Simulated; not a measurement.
# N₂ on a C(111) slab cut from the C2/m phase: a probe moved over the surface at fixed height, part 2 of 2

Aim: map the energy of N₂ on a C(111) slab cut from the C2/m phase (16 atoms of substrate and one adsorbate in a 2 × 1 cell) over two coordinates, and find its wells, ridges and stiffness.

DFT PBE+D3(BJ), scalar-relativistic, plane waves, PAW. Earlier steps stand in the parts before.

## Step 7: Grid point (2/4, 3/4) of the map's two axes

Contents of input.yaml:

```yaml
crystal:
  lattice:
    - [4.929886713, 0.0, 0.0]
    - [-0.0081547558, 4.4132984516, 0.0]
    - [0.0, 0.0, 23.6150337471]
  atoms:
    - { symbol: C, position: [0.3745684085, 0.7405378974, 0.1693836241] }
    - { symbol: C, position: [0.8745684085, 0.7405378974, 0.1693836241] }
    - { symbol: C, position: [0.1243974091, 0.6365956441, 0.1924179608] }
    - { symbol: C, position: [0.6243974091, 0.6365956441, 0.1924179608] }
    - { symbol: C, position: [0.1240513173, 0.4291046681, 0.238549269] }
    - { symbol: C, position: [0.6240513173, 0.4291046681, 0.238549269] }
    - { symbol: C, position: [0.3738803179, 0.3251624149, 0.2615836057] }
    - { symbol: C, position: [0.8738803179, 0.3251624149, 0.2615836057] }
    - { symbol: C, position: [0.3735338584, 0.1126520408, 0.3077166148] }
    - { symbol: C, position: [0.8735338584, 0.1126520408, 0.3077166148] }
    - { symbol: C, position: [0.1233638388, 0.0072945126, 0.3296949545] }
    - { symbol: C, position: [0.6233638388, 0.0072945126, 0.3296949545] }
    - { symbol: C, position: [0.1229920122, 0.78104549, 0.3756054437] }
    - { symbol: C, position: [0.6229920122, 0.78104549, 0.3756054437] }
    - { symbol: C, position: [0.3728273188, 0.682677453, 0.3944535437] }
    - { symbol: C, position: [0.8728273188, 0.682677453, 0.3944535437] }
    - { symbol: "N", position: [0.6228273188, 1.432677453, 0.529960443] }
    - { symbol: "N", position: [0.6228273188, 1.432677453, 0.5765409397] }
basis:
  ecutwfc: 420
kpoints:
  mp_grid: { grid: [6, 6, 1] }
hamiltonian:
  xc: pbe
  pseudopotentials: { kind: paw, paw: { folder: soft_1 } }
  dispersion: d3bj
scf:
  occupations: { method: gaussian, width: 0.05 }
output:
  forces: true
  eigenvalues: true
efield:
  axis: 3
  dipole_correction: true
  ramp_width: 0.04
```

Command:

```
> dft run input.yaml --threads 1 --pin off --max-ram 3072MiB --backend cpu --events-out ev --progress --plain --runs-dir out
```

The log of the run (excerpt; [...] marks lines left out):

```text
[...]
SCF converged after 18 iterations
Free energy (F): -4771.837958 eV
[...]
E sigma→0 (E₀):  -4771.826257 eV
Entropy (-TS):   -0.023401 eV (-1.300 meV/atom)
Fermi energy:    -2.117731 eV
Dipole field:    D = 0.022993 V/Å  (p = 0.065287 e·Å, saw-weighted, corrected)
Work function:   Φ+ = 5.7975 eV   Φ− = 6.3405 eV
Levels:          The Fermi level and band energies are counted from a zero that moves with the ramp; work functions are not
[...]
--- Forces (eV/Å), atoms counted from 1 ---
  atom   1  C     -0.00877584    -1.19455188     1.55724718
  atom   2  C      0.00969501    -1.19457435     1.55723740
  atom   3  C     -0.00073163     1.86438575    -2.30345453
  atom   4  C     -0.00074031     1.87838388    -2.32020718
  atom   5  C      0.00015606    -0.83791551     0.99388679
  atom   6  C      0.00016863    -0.84009333     0.99339388
  atom   7  C      0.00106215     0.15805997    -0.21819521
  atom   8  C     -0.00107369     0.15807163    -0.21819784
[...]
--- Band table (eV; the first three rows and the last of 20) ---
[...]
```

Run time: 75 s. Hardware: 1 thread of Arm Neoverse V2, shared host; peak memory 0.74 GiB.

This gives work function 5.80 eV (top face), 6.34 eV (bottom face); dipole along +c 0.065 e·Å per cell.

## Step 8: The run at (1/4, 3/4) of the map's two axes

input.yaml: that of step 7 with these lines changed.

```diff
@@ -22,4 +22,4 @@
     - { symbol: C, position: [0.8728273188, 0.682677453, 0.3944535437] }
-    - { symbol: "N", position: [0.6228273188, 1.432677453, 0.529960443] }
-    - { symbol: "N", position: [0.6228273188, 1.432677453, 0.5765409397] }
+    - { symbol: "N", position: [0.4978273188, 1.432677453, 0.529960443] }
+    - { symbol: "N", position: [0.4978273188, 1.432677453, 0.5765409397] }
 basis:
```

Command:

```
> dft run input.yaml --threads 1 --pin off --max-ram 3072MiB --backend cpu --events-out ev --progress --plain --runs-dir out
```

The log of the run (excerpt; [...] marks lines left out):

```text
[...]
SCF converged after 18 iterations
Free energy (F): -4771.832627 eV
[...]
E sigma→0 (E₀):  -4771.820922 eV
Entropy (-TS):   -0.023410 eV (-1.301 meV/atom)
Fermi energy:    -2.109035 eV
Dipole field:    D = 0.023874 V/Å  (p = 0.067787 e·Å, saw-weighted, corrected)
Work function:   Φ+ = 5.7767 eV   Φ− = 6.3405 eV
Levels:          The Fermi level and band energies are counted from a zero that moves with the ramp; work functions are not
[...]
--- Forces (eV/Å), atoms counted from 1 ---
  atom   1  C     -0.00601433    -1.19565701     1.55720623
  atom   2  C      0.00691899    -1.19302350     1.55684252
  atom   3  C     -0.00176218     1.86636026    -2.30594027
  atom   4  C      0.00032578     1.87620526    -2.31770465
  atom   5  C      0.00024829    -0.83838935     0.99400191
  atom   6  C      0.00004604    -0.83997242     0.99368567
  atom   7  C      0.00075275     0.15921576    -0.21825920
  atom   8  C     -0.00081811     0.15719771    -0.21856855
[...]
--- Band table (eV; the first three rows and the last of 20) ---
[...]
```

Wall time 74 s (1 thread of Arm Neoverse V2, shared host); peak memory 0.75 GiB.

From the log: work function 5.78 eV (top face), 6.34 eV (bottom face); dipole along +c 0.068 e·Å per cell.

## Step 9: Point (3/4, 1/4) of the map's two axes

input.yaml: that of step 8 with these lines changed.

```diff
@@ -22,4 +22,4 @@
     - { symbol: C, position: [0.8728273188, 0.682677453, 0.3944535437] }
-    - { symbol: "N", position: [0.4978273188, 1.432677453, 0.529960443] }
-    - { symbol: "N", position: [0.4978273188, 1.432677453, 0.5765409397] }
+    - { symbol: "N", position: [0.7478273188, 0.932677453, 0.529960443] }
+    - { symbol: "N", position: [0.7478273188, 0.932677453, 0.5765409397] }
 basis:
```

Command:

```
> dft run input.yaml --threads 1 --pin off --max-ram 3072MiB --backend cpu --events-out ev --progress --plain --runs-dir out
```

The log of the run (excerpt; [...] marks lines left out):

```text
Warning: RAYON_NUM_THREADS=1 ignored (pool sized by the plan → 1); use --threads N
[...]
[... 4 set-up lines as earlier in the session ...]
[...]
Crystal: 18 atoms, lattice volume = 513.794 Å³
Basis set: ecut = 420 eV, 10009 PW (Γ), exchange–correlation on 72×60×320 points (8 copies of the dense FFT grid, shifted against one another)
Bands: 55, of which v1, the nominal top of the filled ones, is band 37 counted from 1 (36 counted from 0)
[... 2 set-up lines as earlier in the session ...]
k-points: 20 of 36 (time reversal used)
[...]
SCF converged after 18 iterations
Free energy (F): -4771.835315 eV
[...]
E sigma→0 (E₀):  -4771.823537 eV
Entropy (-TS):   -0.023557 eV (-1.309 meV/atom)
Fermi energy:    -2.119644 eV
Dipole field:    D = 0.023388 V/Å  (p = 0.066408 e·Å, saw-weighted, corrected)
Work function:   Φ+ = 5.7893 eV   Φ− = 6.3416 eV
Levels:          The Fermi level and band energies are counted from a zero that moves with the ramp; work functions are not
[...]
--- Forces (eV/Å), atoms counted from 1 ---
  atom   1  C     -0.00303807    -1.19164728     1.55552928
  atom   2  C      0.00403022    -1.19478192     1.55478242
  atom   3  C     -0.00047059     1.86909945    -2.30789256
  atom   4  C     -0.00111393     1.87462914    -2.31325386
  atom   5  C      0.00043651    -0.83782343     0.99502348
  atom   6  C     -0.00014517    -0.83926024     0.99344320
  atom   7  C      0.00013168     0.15569734    -0.21913183
  atom   8  C     -0.00016007     0.15722498    -0.21648492
[...]
--- Band table (eV; the first three rows and the last of 20) ---
[...]
```

It took 76 s on 1 thread of Arm Neoverse V2, shared host; peak memory 0.74 GiB.

Read from this run: work function 5.79 eV (top face), 6.34 eV (bottom face); dipole along +c 0.066 e·Å per cell.

## Step 10: The same system, input altered

input.yaml: that of step 9 with these lines changed.

```diff
@@ -6,3 +6,3 @@
   atoms:
-    - { symbol: C, position: [0.3745684085, 0.7405378974, 0.1693836241] }
+    - { symbol: C, position: [0.3745684085, 0.7405378974, 0.1693836241], spin: 2.0 }
     - { symbol: C, position: [0.8745684085, 0.7405378974, 0.1693836241] }
@@ -34,2 +34,3 @@
   occupations: { method: gaussian, width: 0.05 }
+  max_iter: 100
 output:
```

Command:

```
> dft run input.yaml --threads 1 --pin off --max-ram 3072MiB --backend cpu --events-out ev --progress --plain --runs-dir out
```

The log of the run:

```text
Error: inconsistent input (magnetization.spin_polarized): false but per-atom `spin:`, `per_species`, `initial_magnetization`, `magnetic_field`, or `spin_locking` is set
```

Wall time 0.02 s (1 thread of Arm Neoverse V2, shared host); peak memory 0.031 GiB.

## Step 11: What went wrong

The run ended at the input check. The line that matters: «inconsistent input (magnetization.spin_polarized): false but per-atom `spin:`, `per_species`, `initial_magnetization`, `magnetic_field`, or `spin_locking` is set»

Starting moments are given, but spin polarisation is off.

The cure: switch spin polarisation on, or remove the moments.

## Step 12: Grid point (3/4, 3/4) of the map's two axes

input.yaml: that of step 9 with these lines changed.

```diff
@@ -22,4 +22,4 @@
     - { symbol: C, position: [0.8728273188, 0.682677453, 0.3944535437] }
-    - { symbol: "N", position: [0.7478273188, 0.932677453, 0.529960443] }
-    - { symbol: "N", position: [0.7478273188, 0.932677453, 0.5765409397] }
+    - { symbol: "N", position: [0.7478273188, 1.432677453, 0.529960443] }
+    - { symbol: "N", position: [0.7478273188, 1.432677453, 0.5765409397] }
 basis:
```

Command:

```
> dft run input.yaml --threads 1 --pin off --max-ram 3072MiB --backend cpu --events-out ev --progress --plain --runs-dir out
```

The log of the run (excerpt; [...] marks lines left out):

```text
[...]
SCF converged after 18 iterations
Free energy (F): -4771.832572 eV
[...]
E sigma→0 (E₀):  -4771.820867 eV
Entropy (-TS):   -0.023410 eV (-1.301 meV/atom)
Fermi energy:    -2.108968 eV
Dipole field:    D = 0.023884 V/Å  (p = 0.067816 e·Å, saw-weighted, corrected)
Work function:   Φ+ = 5.7765 eV   Φ− = 6.3406 eV
Levels:          The Fermi level and band energies are counted from a zero that moves with the ramp; work functions are not
[...]
--- Forces (eV/Å), atoms counted from 1 ---
  atom   1  C     -0.00597580    -1.19300895     1.55686467
  atom   2  C      0.00690818    -1.19567253     1.55721206
  atom   3  C      0.00029627     1.86637306    -2.30594896
  atom   4  C     -0.00180189     1.87616489    -2.31766107
  atom   5  C      0.00006840    -0.83837852     0.99398993
  atom   6  C      0.00028544    -0.83994592     0.99367090
  atom   7  C      0.00080259     0.15720552    -0.21856915
  atom   8  C     -0.00075771     0.15923809    -0.21826141
[...]
--- Band table (eV; the first three rows and the last of 20) ---
[...]
```

Wall time 75 s (1 thread of Arm Neoverse V2, shared host); peak memory 0.74 GiB.

From the log: work function 5.78 eV (top face), 6.34 eV (bottom face); dipole along +c 0.068 e·Å per cell.

## Step 13: The map

16 points were computed. Energies in meV, from the lowest computed point:

```csv
"position of N17 along the second surface vector, from above C15 ↓, position of N17 along the first surface vector, from above C15 →",0/4,1/4,2/4,3/4
3/4,10.8,5.3,0.0,5.4
2/4,2.2,1.3,0.3,1.3
1/4,4.4,2.7,0.9,2.6
0/4,15.4,7.7,0.1,7.7
```

On the same grid, dipole moment (e·Å):

```tsv
position of N17 along the second surface vector, from above C15 ↓, position of N17 along the first surface vector, from above C15 →	0/4	1/4	2/4	3/4
3/4	0.070	0.068	0.065	0.068
2/4	0.062	0.062	0.062	0.062
1/4	0.068	0.066	0.065	0.066
0/4	0.078	0.073	0.069	0.073
```

## Step 14: Results

This closing draws on all 2 parts.

| quantity | value |
| --- | --- |
| lowest point | (2/4, 3/4) of the map's two axes |
| highest computed point | (0/4, 0/4) of the map's two axes, 15.4 meV above the lowest |
| dipole moment (e·Å) | 0.062 at (2/4, 2/4) of the map's two axes to 0.078 at (0/4, 0/4) of the map's two axes; 0.065 at the lowest point |
| time for all points | 20 min on 1 thread, shared host |
| step 10, run with starting moments (against step 9) | refused |

In words: The lowest computed point is at (2/4, 3/4) of the map's two axes. The highest computed point, the top site over a surface C atom, (0/4, 0/4) of the map's two axes, lies 15.4 meV above the lowest. The host is rigid and the atom is kept to this plane, so wells and barriers of the map are not those of diffusion. Spin polarisation is off in the runs that give these values; a magnetic solution could lie lower.
